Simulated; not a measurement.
# Ti2O: a line through an energy map

Aim: follow the energy of Ti2O (P-3m1, No. 164; 3 atoms in the cell) along one coordinate, c/a of the conventional cell, with the other held at volume per atom = 11.634 Å³.

Computed with an electronic-structure code (DFT PBE+U, scalar-relativistic, plane waves, PAW, unless a step's input says otherwise).

17 further runs of the same task are left out: 1 for a known fault of the program, 1 that didn't finish, 15 set aside as unsound or not needed. Runs told in other sessions of the task aren't counted.

**1. Starting point**

Symmetry: P-3m1, No. 164, trigonal system. The conventional cell has a = 2.994 Å, b = 2.994 Å, c = 4.887 Å, α = 90.00°, β = 90.00°, γ = 120.00°. Around Ti (site symmetry 3m) lie 3 O at 2.17 Å. Around O (site symmetry -3m) lie 6 Ti at 2.17 Å.

Structure file:

```xyz
3
Lattice="2.9938 0.0000 0.0000 -1.4969 2.5927 0.0000 0.0000 0.0000 4.8875" Properties=species:S:1:pos:R:3 pbc="T T T"
Ti    1.4969    0.8642    1.3139
Ti    0.0000    1.7285    3.5735
O     0.0000    0.0000    0.0000
```

This cell was relaxed beforehand with the same method: volume 12.65 Å³/atom, gap on the mesh none (metal).

**2. The scan**

The energy is mapped over volume and the cell's shape.

- volume per atom: 7 values from 11.634 to 13.657 Å³
- c/a of the conventional cell: 7 values from 1.361 to 1.958

Nothing else is relaxed (fractional coordinates fixed). Energies count from the relaxed crystal. Points are written as (first, second).

**3. The run at (11.634 Å³, 1.361)**

The input, input.yaml:

```yaml
crystal:
  lattice:
    - [3.0938398054, 0.0, 0.0]
    - [-1.5469199027, 2.6793438667, 0.0]
    - [0.0, 0.0, 4.2104065912]
  atoms:
    - { symbol: Ti, position: [0.6666666667, 0.3333333333, 0.2688408498] }
    - { symbol: Ti, position: [0.3333333333, 0.6666666667, 0.7311591502] }
    - { symbol: O, position: [0.0, 0.0, 0.0] }
basis:
  ecutwfc: 520.0
kpoints:
  mp_grid: { grid: [18, 18, 10] }
hamiltonian:
  xc: pbe
  pseudopotentials: { kind: paw, paw: { folder: soft_1 } }
  hubbard: { sites: [{ species: Ti, l: d, u_eff: 4.0 }] }
scf:
  occupations: { method: gaussian, width: 0.15 }
output:
  forces: true
  stress: true
  eigenvalues: true
```

The run is started by

```bash
dft run input.yaml --threads 2 --pin off --max-ram 4096MiB --backend cpu --events-out ev --progress --plain --runs-dir out
```

Log:

```text
Warning: RAYON_NUM_THREADS=2 ignored (pool sized by the plan → 2); use --threads N
Ti: projections on atomic orbitals take those of the free atom [Ne] 3s2 3p6 3d2 4s2, of charge +0.00 (hamiltonian.pseudopotentials.projection_atoms); the dataset's partial waves leave at most 4.5e-7 of an orbital's norm unspanned inside its sphere
O: projections on atomic orbitals take those of the free atom [He] 2s2 2p4, of charge +0.00 (hamiltonian.pseudopotentials.projection_atoms); the dataset's partial waves leave at most 1.9e-8 of an orbital's norm unspanned inside its sphere
Engine: dft, aarch64-unknown-linux-gnu
Pseudopotentials: kind: paw
Pseudopotential: Ti, paw, valence charge 12, recommended cutoff 420 eV (normal), <dir>
Pseudopotential: O, paw, valence charge 6, recommended cutoff 420 eV (normal), <dir>
Functional definition: PBE
  parameter kappa = 0.804
  parameter beta = 0.06672455060314922
  exchange = pbe_x(kappa = kappa, mu = beta*pi^2/3)
  correlation = pbe_c(beta = beta)
Crystal: 3 atoms, lattice volume = 34.902 Å³
Basis set: ecut = 520 eV, 939 PW (Γ), exchange–correlation on 48×48×64 points (8 copies of the dense FFT grid, shifted against one another)
Bands: 19, of which v1, the nominal top of the filled ones, is band 15 counted from 1 (14 counted from 0)
Symmetry: 12 space group operations
Space group: P-3m1 (ITA 164), of the structure as read, at distance tolerance 3.3e-5 Å
k-points: 330 of 3240
Non-local potential: Ti, projectors of the file, l = 0: 3, l = 1: 2, l = 2: 3, l = 3: 1
Non-local potential: O, projectors of the file, l = 0: 2, l = 1: 2, l = 2: 1
PAW form: soft (Blöchl's): semilocal exchange-correlation on the pseudo side does not see the compensation charge
PAW one-centre angular grid: Ti, 590 points (default); XC on 64 Gauss nodes
PAW one-centre angular grid: O, 110 points (default); XC on 64 Gauss nodes
Initial density: superposition of atomic densities (chi_scale 0.1, normalization cell, long waves of neutral atoms under a Hubbard term (reshape's long-wave potential 0.03 eV rms, cloud 2.26 Å wide))
Initial wavefunctions: pseudopotential atomic-orbital guess
Functional: x = pbe(κ = 0.804, μ = 0.2195149727645171), c = pbe(β = 0.06672455060314922)
SCF iter   1: F=—  HF=-5562.717448 eV  |F-HF|=—  |Δ(HF+E_count)|=         —  Δρ=1.30e-1  dr2=9.90e0  ethr=3.10e-3  ⟨swp⟩=3.5  Hψ=23702  notcnv=0
preconditioner: auto → none  [metal: Δε(μ)=0.011 eV  Ē_g=7.382 eV  σ=0.150 eV  W_gap=0.04  n_scr=8 (ndim 8)  ℏωp=23.5 eV  f_vac=0.000  D(μ)=0.85/eV (n_scr^D=2)  sad-step TF]
SCF iter   2: F=—  HF=-5561.388108 eV  |F-HF|=—  |Δ(HF+E_count)|=    1.33e0  Δρ=5.09e-2  dr2=2.09e0  ethr=3.10e-3  ⟨swp⟩=2.3  Hψ=12664  notcnv=0
SCF iter   3: F=—  HF=-5560.914118 eV  |F-HF|=—  |Δ(HF+E_count)|=   4.74e-1  Δρ=2.72e-2  dr2=2.64e-1  ethr=3.10e-3  ⟨swp⟩=3.0  Hψ=13552  notcnv=0
SCF iter   4: F=—  HF=-5560.849910 eV  |F-HF|=—  |Δ(HF+E_count)|=   6.42e-2  Δρ=8.15e-3  dr2=1.42e-2  ethr=8.81e-4  ⟨swp⟩=2.1  Hψ=12314  notcnv=0
SCF iter   5: F=—  HF=-5560.862547 eV  |F-HF|=—  |Δ(HF+E_count)|=   1.26e-2  Δρ=2.87e-3  dr2=1.05e-3  ethr=4.73e-5  ⟨swp⟩=2.6  Hψ=9897  notcnv=0
SCF iter   6: F=—  HF=-5560.866516 eV  |F-HF|=—  |Δ(HF+E_count)|=   3.97e-3  Δρ=1.68e-3  dr2=7.42e-4  ethr=3.51e-6  ⟨swp⟩=2.0  Hψ=11237  notcnv=0
SCF iter   7: F=—  HF=-5560.867230 eV  |F-HF|=—  |Δ(HF+E_count)|=   7.14e-4  Δρ=4.83e-4  dr2=4.28e-5  ethr=2.47e-6  ⟨swp⟩=2.0  Hψ=10501  notcnv=0
SCF iter   8: F=—  HF=-5560.867286 eV  |F-HF|=—  |Δ(HF+E_count)|=   5.54e-5  Δρ=4.32e-5  dr2=2.89e-7  ethr=1.43e-7  ⟨swp⟩=2.3  Hψ=10855  notcnv=0
SCF iter   9: F=-5560.867287 eV  HF=-5560.867287 eV  |F-HF|=6.35e-9  |Δ(HF+E_count)|=   7.80e-7  Δρ=1.01e-5  dr2=3.03e-8  ethr=3.33e-10  ⟨swp⟩=7.3  Hψ=30078  notcnv=0
SCF 1 converged in 9 iterations: F = -5560.867287 eV  dr2 = 3.03e-8
SCF converged after 9 iterations
Free energy (F): -5560.867287 eV
Harris-Foulkes:  -5560.867287 eV  (|F-HF|=6.35e-9)
Internal energy: -5560.857383 eV  (E = F + TS)
E sigma→0 (E₀):  -5560.862335 eV
Entropy (-TS):   -0.009904 eV (-3.301 meV/atom)
Fermi energy:    16.561846 eV
--- Per-component energies (eV) ---
  E_band       = -239.366304
  E_kinetic    = 736.283169
  E_local      = -1811.023382  (includes V_loc(G=0)·N_el)
  E_nonlocal   = 173.303910
  E_hartree    = 717.131382
  E_xc         = -306.815436
  E_vxc        = -386.350639  (∫ρ·V_xc dr)
  E_hubbard    = 8.079144  (on-site DFT+U / exact-exchange correction)
  E_vhub       = 4.741928  (the Hubbard potential's part of the band-sum identity)
  E_paw        = -2246.963847  (= ΣΔE_a)
  E_vpaw       = -390.582836  (= ΣTr[D̂ρ^β])
  E_aug_tail   = 0.000164  (compensation charges beyond the density's cutoff)
  E_ewald      = -2830.852487
  E_smearing   = -0.009904  (= −TS)
  E_closure    = 0.000000  (closes the sum)
  Σ components = -5560.867287   (vs F -5560.867287, Δ=0.00e0)
--- Forces (eV/Å), atoms counted from 1 ---
  atom   1  Ti    -0.00000000    -0.00000000    -1.69285607
  atom   2  Ti     0.00000000     0.00000000     1.69285607
  atom   3  O      0.00000000    -0.00000000     0.00000000
  max |Σ_I F_I| component: 4.44e-16 eV/Å
--- Stress (GPa, compression-positive) ---
        3.231677       0.000000       0.000000
        0.000000       3.231677      -0.000000
        0.000000      -0.000000      50.931963
  P = ⅓ Tr σ = 19.1318 GPa (191.318 kbar)
--- Band table (eV; the first three rows and the last of 330) ---
  k-point 0: bands = ["-41.4544", "-41.1988", "-18.1165", "-17.5901", "-17.5901", "-17.3761", "-17.3761", "-17.1060", "-4.7864", "8.7612", "9.7825", "9.7825", "12.6743", "16.2562", "16.8772", "16.8772", "17.3435", "17.6466", "17.6466"]
  k-point 1: bands = ["-41.4493", "-41.2042", "-18.0940", "-17.5862", "-17.5862", "-17.3799", "-17.3799", "-17.1326", "-4.7760", "8.6884", "9.7700", "9.7700", "12.8474", "16.1907", "16.9705", "16.9705", "17.2708", "17.2708", "17.4448"]
  k-point 2: bands = ["-41.4347", "-41.2198", "-18.0282", "-17.5753", "-17.5753", "-17.3908", "-17.3908", "-17.2087", "-4.7489", "8.5139", "9.7377", "9.7377", "13.3167", "16.0535", "16.8676", "16.8676", "17.2736", "17.2736", "17.6727"]
  k-point 329: bands = ["-41.2715", "-41.2715", "-17.9752", "-17.9752", "-17.7824", "-17.7075", "-17.2494", "-17.2494", "-4.2915", "8.8069", "8.8069", "9.5926", "15.5990", "15.8135", "15.8135", "17.4770", "17.4770", "18.3505", "19.2339"]
Occupation matrices written to <dir>
```

It took 22 s on 2 threads of Arm Neoverse N1, shared host; peak memory 0.72 GiB.

That is 266 meV/atom from the zero.

**4. Grid point (11.634 Å³, 1.446)**

Changes to input.yaml since step 3:

```diff
@@ -2,5 +2,5 @@
   lattice:
-    - [3.0938398054, 0.0, 0.0]
-    - [-1.5469199027, 2.6793438667, 0.0]
-    - [0.0, 0.0, 4.2104065912]
+    - [3.0319157553, 0.0, 0.0]
+    - [-1.5159578777, 2.6257160663, 0.0]
+    - [0.0, 0.0, 4.3841501822]
   atoms:
```

The run is started by

```bash
dft run input.yaml --threads 2 --pin off --max-ram 4096MiB --backend cpu --events-out ev --progress --plain --runs-dir out
```

Log:

```text
[... 36 lines left out ...]
SCF 1 converged in 9 iterations: F = -5561.224227 eV  dr2 = 1.81e-8
SCF converged after 9 iterations
Free energy (F): -5561.224227 eV
Harris-Foulkes:  -5561.224227 eV  (|F-HF|=3.26e-8)
Internal energy: -5561.213752 eV  (E = F + TS)
E sigma→0 (E₀):  -5561.218990 eV
Entropy (-TS):   -0.010474 eV (-3.491 meV/atom)
Fermi energy:    16.630512 eV
--- Per-component energies (eV) ---
  E_band       = -240.022038
  E_kinetic    = 735.674343
  E_local      = -1810.416394  (includes V_loc(G=0)·N_el)
  E_nonlocal   = 173.038292
  E_hartree    = 716.728184
  E_xc         = -306.770559
  E_vxc        = -386.288155  (∫ρ·V_xc dr)
  E_hubbard    = 8.059562  (on-site DFT+U / exact-exchange correction)
  E_vhub       = 4.722723  (the Hubbard potential's part of the band-sum identity)
  E_paw        = -2246.771413  (= ΣΔE_a)
  E_vpaw       = -390.206675  (= ΣTr[D̂ρ^β])
  E_aug_tail   = 0.000157  (compensation charges beyond the density's cutoff)
  E_ewald      = -2830.755923
  E_smearing   = -0.010474  (= −TS)
  E_closure    = -0.000000  (closes the sum)
  Σ components = -5561.224227   (vs F -5561.224227, Δ=0.00e0)
--- Forces (eV/Å), atoms counted from 1 ---
  atom   1  Ti     0.00000000     0.00000000    -0.97358978
  atom   2  Ti    -0.00000000    -0.00000000     0.97358978
  atom   3  O      0.00000000     0.00000000     0.00000000
  max |Σ_I F_I| component: 1.11e-16 eV/Å
--- Stress (GPa, compression-positive) ---
        6.981069       0.000000       0.000000
        0.000000       6.981069       0.000000
       -0.000000       0.000000      40.013262
  P = ⅓ Tr σ = 17.9918 GPa (179.918 kbar)
--- Band table (eV; the first three rows and the last of 330) ---
  k-point 0: bands = ["-41.4453", "-41.2257", "-18.1125", "-17.5304", "-17.5304", "-17.3645", "-17.3645", "-17.1526", "-4.8936", "8.6079", "9.8809", "9.8809", "12.5456", "16.2594", "17.0509", "17.0538", "17.0538", "17.7194", "17.7194"]
  k-point 1: bands = ["-41.4410", "-41.2304", "-18.0909", "-17.5275", "-17.5275", "-17.3674", "-17.3674", "-17.1775", "-4.8847", "8.5430", "9.8708", "9.8708", "12.7021", "16.1486", "17.0970", "17.0970", "17.1843", "17.4339", "17.4339"]
  k-point 2: bands = ["-41.4287", "-41.2439", "-18.0278", "-17.5196", "-17.5196", "-17.3753", "-17.3753", "-17.2491", "-4.8615", "8.3864", "9.8446", "9.8446", "13.1269", "15.9333", "16.9663", "16.9663", "17.4535", "17.4993", "17.4993"]
  k-point 329: bands = ["-41.2695", "-41.2695", "-17.9346", "-17.9346", "-17.7790", "-17.7262", "-17.2970", "-17.2970", "-4.3655", "8.6877", "8.6877", "9.4810", "15.5078", "15.7777", "15.7777", "17.5561", "17.5561", "18.3578", "19.3736"]
Occupation matrices written to <dir>
```

Run time: 23 s. Hardware: 2 threads of Arm Neoverse N1, shared host; peak memory 0.72 GiB.

Energy on the map's scale: 147 meV/atom.

**5. The run at (11.634 Å³, 1.536)**

Changes to input.yaml since step 4:

```diff
@@ -2,5 +2,5 @@
   lattice:
-    - [3.0319157553, 0.0, 0.0]
-    - [-1.5159578777, 2.6257160663, 0.0]
-    - [0.0, 0.0, 4.3841501822]
+    - [2.9712449824, 0.0, 0.0]
+    - [-1.4856224912, 2.5731736356, 0.0]
+    - [0.0, 0.0, 4.5650207909]
   atoms:
```

The run is started by

```bash
dft run input.yaml --threads 2 --pin off --max-ram 4096MiB --backend cpu --events-out ev --progress --plain --runs-dir out
```

Log:

```text
[... 36 lines left out ...]
SCF 1 converged in 9 iterations: F = -5561.443856 eV  dr2 = 3.42e-8
SCF converged after 9 iterations
Free energy (F): -5561.443856 eV
Harris-Foulkes:  -5561.443856 eV  (|F-HF|=2.88e-8)
Internal energy: -5561.432965 eV  (E = F + TS)
E sigma→0 (E₀):  -5561.438411 eV
Entropy (-TS):   -0.010892 eV (-3.631 meV/atom)
Fermi energy:    16.629645 eV
--- Per-component energies (eV) ---
  E_band       = -240.372790
  E_kinetic    = 735.216928
  E_local      = -1809.900363  (includes V_loc(G=0)·N_el)
  E_nonlocal   = 172.872807
  E_hartree    = 716.441179
  E_xc         = -306.719410
  E_vxc        = -386.215897  (∫ρ·V_xc dr)
  E_hubbard    = 8.045476  (on-site DFT+U / exact-exchange correction)
  E_vhub       = 4.715858  (the Hubbard potential's part of the band-sum identity)
  E_paw        = -2246.639767  (= ΣΔE_a)
  E_vpaw       = -389.942435  (= ΣTr[D̂ρ^β])
  E_aug_tail   = 0.000162  (compensation charges beyond the density's cutoff)
  E_ewald      = -2830.749977
  E_smearing   = -0.010892  (= −TS)
  E_closure    = 0.000000  (closes the sum)
  Σ components = -5561.443856   (vs F -5561.443856, Δ=0.00e0)
--- Forces (eV/Å), atoms counted from 1 ---
  atom   1  Ti     0.00000000     0.00000000    -0.35103505
  atom   2  Ti     0.00000000    -0.00000000     0.35103505
  atom   3  O      0.00000000    -0.00000000     0.00000000
  max |Σ_I F_I| component: 1.16e-18 eV/Å
--- Stress (GPa, compression-positive) ---
       11.657832      -0.000000       0.000000
        0.000000      11.657832       0.000000
        0.000000       0.000000      28.305167
  P = ⅓ Tr σ = 17.2069 GPa (172.069 kbar)
--- Band table (eV; the first three rows and the last of 330) ---
  k-point 0: bands = ["-41.4393", "-41.2536", "-18.1084", "-17.4675", "-17.4675", "-17.3423", "-17.3423", "-17.2149", "-4.9795", "8.4918", "10.0353", "10.0353", "12.4026", "16.2219", "16.7796", "17.1537", "17.1537", "17.8038", "17.8038"]
  k-point 1: bands = ["-41.4358", "-41.2576", "-18.0882", "-17.4655", "-17.4655", "-17.3443", "-17.3443", "-17.2379", "-4.9719", "8.4327", "10.0273", "10.0273", "12.5455", "16.0640", "16.9480", "17.1441", "17.1441", "17.6423", "17.6423"]
  k-point 2: bands = ["-41.4255", "-41.2691", "-18.0291", "-17.4599", "-17.4599", "-17.3499", "-17.3499", "-17.3041", "-4.9521", "8.2891", "10.0067", "10.0067", "12.9331", "15.7879", "17.0268", "17.0268", "17.2429", "17.7290", "17.7290"]
  k-point 329: bands = ["-41.2668", "-41.2668", "-17.8978", "-17.8978", "-17.7767", "-17.7424", "-17.3479", "-17.3479", "-4.4022", "8.6009", "8.6009", "9.3734", "15.4530", "15.7582", "15.7582", "17.6743", "17.6743", "18.2896", "19.4500"]
Occupation matrices written to <dir>
```

Wall time 24 s (2 threads of Arm Neoverse N1, shared host); peak memory 0.72 GiB.

On the map this point reads 74 meV/atom.

**6. Grid point (11.634 Å³, 1.633)**

Changes to input.yaml since step 5:

```diff
@@ -2,5 +2,5 @@
   lattice:
-    - [2.9712449824, 0.0, 0.0]
-    - [-1.4856224912, 2.5731736356, 0.0]
-    - [0.0, 0.0, 4.5650207909]
+    - [2.9117500561, 0.0, 0.0]
+    - [-1.455875028, 2.521649518, 0.0]
+    - [0.0, 0.0, 4.7534781009]
   atoms:
```

The run is started by

```bash
dft run input.yaml --threads 2 --pin off --max-ram 4096MiB --backend cpu --events-out ev --progress --plain --runs-dir out
```

Log:

```text
Warning: RAYON_NUM_THREADS=2 ignored (pool sized by the plan → 2); use --threads N
Ti: projections on atomic orbitals take those of the free atom [Ne] 3s2 3p6 3d2 4s2, of charge +0.00 (hamiltonian.pseudopotentials.projection_atoms); the dataset's partial waves leave at most 4.5e-7 of an orbital's norm unspanned inside its sphere
O: projections on atomic orbitals take those of the free atom [He] 2s2 2p4, of charge +0.00 (hamiltonian.pseudopotentials.projection_atoms); the dataset's partial waves leave at most 1.9e-8 of an orbital's norm unspanned inside its sphere
[... 9 set-up lines as earlier in the session ...]
Crystal: 3 atoms, lattice volume = 34.902 Å³
Basis set: ecut = 520 eV, 941 PW (Γ), exchange–correlation on 48×48×72 points (8 copies of the dense FFT grid, shifted against one another)
Bands: 19, of which v1, the nominal top of the filled ones, is band 15 counted from 1 (14 counted from 0)
[... 2 set-up lines as earlier in the session ...]
k-points: 330 of 3240
[... 5 set-up lines as earlier in the session ...]
Initial density: superposition of atomic densities (chi_scale 0.1, normalization cell, long waves of neutral atoms under a Hubbard term (reshape's long-wave potential 0.13 eV rms, cloud 2.26 Å wide))
[... 2 set-up lines as earlier in the session ...]
SCF iter   1: F=—  HF=-5564.277004 eV  |F-HF|=—  |Δ(HF+E_count)|=         —  Δρ=1.35e-1  dr2=1.40e1  ethr=3.10e-3  ⟨swp⟩=3.6  Hψ=23854  notcnv=0
preconditioner: auto → Kerker (q_TF=auto, 2.660 Å⁻¹)  [metal: Δε(μ)=0.010 eV  Ē_g=7.366 eV  σ=0.150 eV  W_gap=0.04  n_scr=10 (ndim 8)  ℏωp=23.5 eV  f_vac=0.000  D(μ)=0.78/eV (n_scr^D=2)]
SCF iter   2: F=—  HF=-5562.501811 eV  |F-HF|=—  |Δ(HF+E_count)|=    1.78e0  Δρ=5.65e-2  dr2=3.67e0  ethr=3.10e-3  ⟨swp⟩=2.5  Hψ=12858  notcnv=0
SCF iter   3: F=—  HF=-5561.928793 eV  |F-HF|=—  |Δ(HF+E_count)|=   5.73e-1  Δρ=3.20e-2  dr2=1.53e0  ethr=3.10e-3  ⟨swp⟩=2.4  Hψ=12280  notcnv=0
SCF iter   4: F=—  HF=-5561.523019 eV  |F-HF|=—  |Δ(HF+E_count)|=   4.06e-1  Δρ=8.99e-3  dr2=6.47e-2  ethr=3.10e-3  ⟨swp⟩=2.6  Hψ=9833  notcnv=0
SCF iter   5: F=—  HF=-5561.515606 eV  |F-HF|=—  |Δ(HF+E_count)|=   7.41e-3  Δρ=3.48e-3  dr2=2.83e-3  ethr=2.16e-4  ⟨swp⟩=2.0  Hψ=9865  notcnv=0
SCF iter   6: F=—  HF=-5561.516980 eV  |F-HF|=—  |Δ(HF+E_count)|=   1.37e-3  Δρ=1.12e-3  dr2=3.08e-4  ethr=9.44e-6  ⟨swp⟩=2.0  Hψ=8272  notcnv=0
SCF iter   7: F=—  HF=-5561.517109 eV  |F-HF|=—  |Δ(HF+E_count)|=   1.29e-4  Δρ=4.01e-4  dr2=3.56e-5  ethr=1.03e-6  ⟨swp⟩=2.0  Hψ=8680  notcnv=0
SCF iter   8: F=—  HF=-5561.517117 eV  |F-HF|=—  |Δ(HF+E_count)|=   7.49e-6  Δρ=8.50e-5  dr2=2.12e-6  ethr=1.19e-7  ⟨swp⟩=2.9  Hψ=11386  notcnv=0
SCF iter   9: F=—  HF=-5561.517117 eV  |F-HF|=—  |Δ(HF+E_count)|=   9.86e-8  Δρ=3.08e-5  dr2=3.20e-7  ethr=7.06e-9  ⟨swp⟩=2.7  Hψ=10497  notcnv=0
SCF iter  10: F=-5561.517117 eV  HF=-5561.517117 eV  |F-HF|=7.69e-9  |Δ(HF+E_count)|=   3.78e-8  Δρ=8.25e-6  dr2=1.40e-8  ethr=3.33e-10  ⟨swp⟩=6.4  Hψ=28677  notcnv=0
SCF 1 converged in 10 iterations: F = -5561.517117 eV  dr2 = 1.40e-8
SCF converged after 10 iterations
Free energy (F): -5561.517117 eV
Harris-Foulkes:  -5561.517117 eV  (|F-HF|=7.69e-9)
Internal energy: -5561.504297 eV  (E = F + TS)
E sigma→0 (E₀):  -5561.510707 eV
Entropy (-TS):   -0.012819 eV (-4.273 meV/atom)
Fermi energy:    16.590444 eV
--- Per-component energies (eV) ---
  E_band       = -240.422038
  E_kinetic    = 734.969115
  E_local      = -1810.179530  (includes V_loc(G=0)·N_el)
  E_nonlocal   = 172.816101
  E_hartree    = 716.612826
  E_xc         = -306.673025
  E_vxc        = -386.148324  (∫ρ·V_xc dr)
  E_hubbard    = 8.032096  (on-site DFT+U / exact-exchange correction)
  E_vhub       = 4.712114  (the Hubbard potential's part of the band-sum identity)
  E_paw        = -2246.582452  (= ΣΔE_a)
  E_vpaw       = -389.815531  (= ΣTr[D̂ρ^β])
  E_aug_tail   = 0.000157  (compensation charges beyond the density's cutoff)
  E_ewald      = -2830.499585
  E_smearing   = -0.012819  (= −TS)
  E_closure    = -0.000000  (closes the sum)
  Σ components = -5561.517117   (vs F -5561.517117, Δ=0.00e0)
--- Forces (eV/Å), atoms counted from 1 ---
  atom   1  Ti     0.00000000     0.00000000     0.15191770
  atom   2  Ti    -0.00000000    -0.00000000    -0.15191770
  atom   3  O      0.00000000     0.00000000     0.00000000
  max |Σ_I F_I| component: 2.31e-18 eV/Å
--- Stress (GPa, compression-positive) ---
       16.876118       0.000000       0.000000
        0.000000      16.876118       0.000000
        0.000000       0.000000      16.984809
  P = ⅓ Tr σ = 16.9123 GPa (169.123 kbar)
--- Band table (eV; the first three rows and the last of 330) ---
  k-point 0: bands = ["-41.4402", "-41.2851", "-18.1109", "-17.4026", "-17.4026", "-17.3104", "-17.3104", "-17.2962", "-5.0354", "8.4160", "10.2569", "10.2569", "12.2433", "16.1341", "16.5227", "17.1740", "17.1740", "17.7885", "17.7885"]
  k-point 1: bands = ["-41.4373", "-41.2886", "-18.0923", "-17.4012", "-17.4012", "-17.3171", "-17.3118", "-17.3118", "-5.0290", "8.3608", "10.2507", "10.2507", "12.3756", "15.9339", "16.7211", "17.1459", "17.1459", "17.7840", "17.7840"]
  k-point 2: bands = ["-41.4289", "-41.2983", "-18.0381", "-17.3974", "-17.3974", "-17.3771", "-17.3155", "-17.3155", "-5.0122", "8.2261", "10.2347", "10.2347", "12.7341", "15.6171", "17.0211", "17.0529", "17.0529", "17.8972", "17.8972"]
  k-point 329: bands = ["-41.2658", "-41.2658", "-17.8693", "-17.8693", "-17.7784", "-17.7582", "-17.4050", "-17.4050", "-4.3886", "8.5590", "8.5590", "9.2871", "15.4284", "15.7491", "15.7491", "17.8129", "17.8129", "18.1527", "19.4576"]
Occupation matrices written to <dir>
```

Wall time 23 s (2 threads of Arm Neoverse N1, shared host); peak memory 0.72 GiB.

On the map this point reads 50 meV/atom.

[end of part 1 of 2]
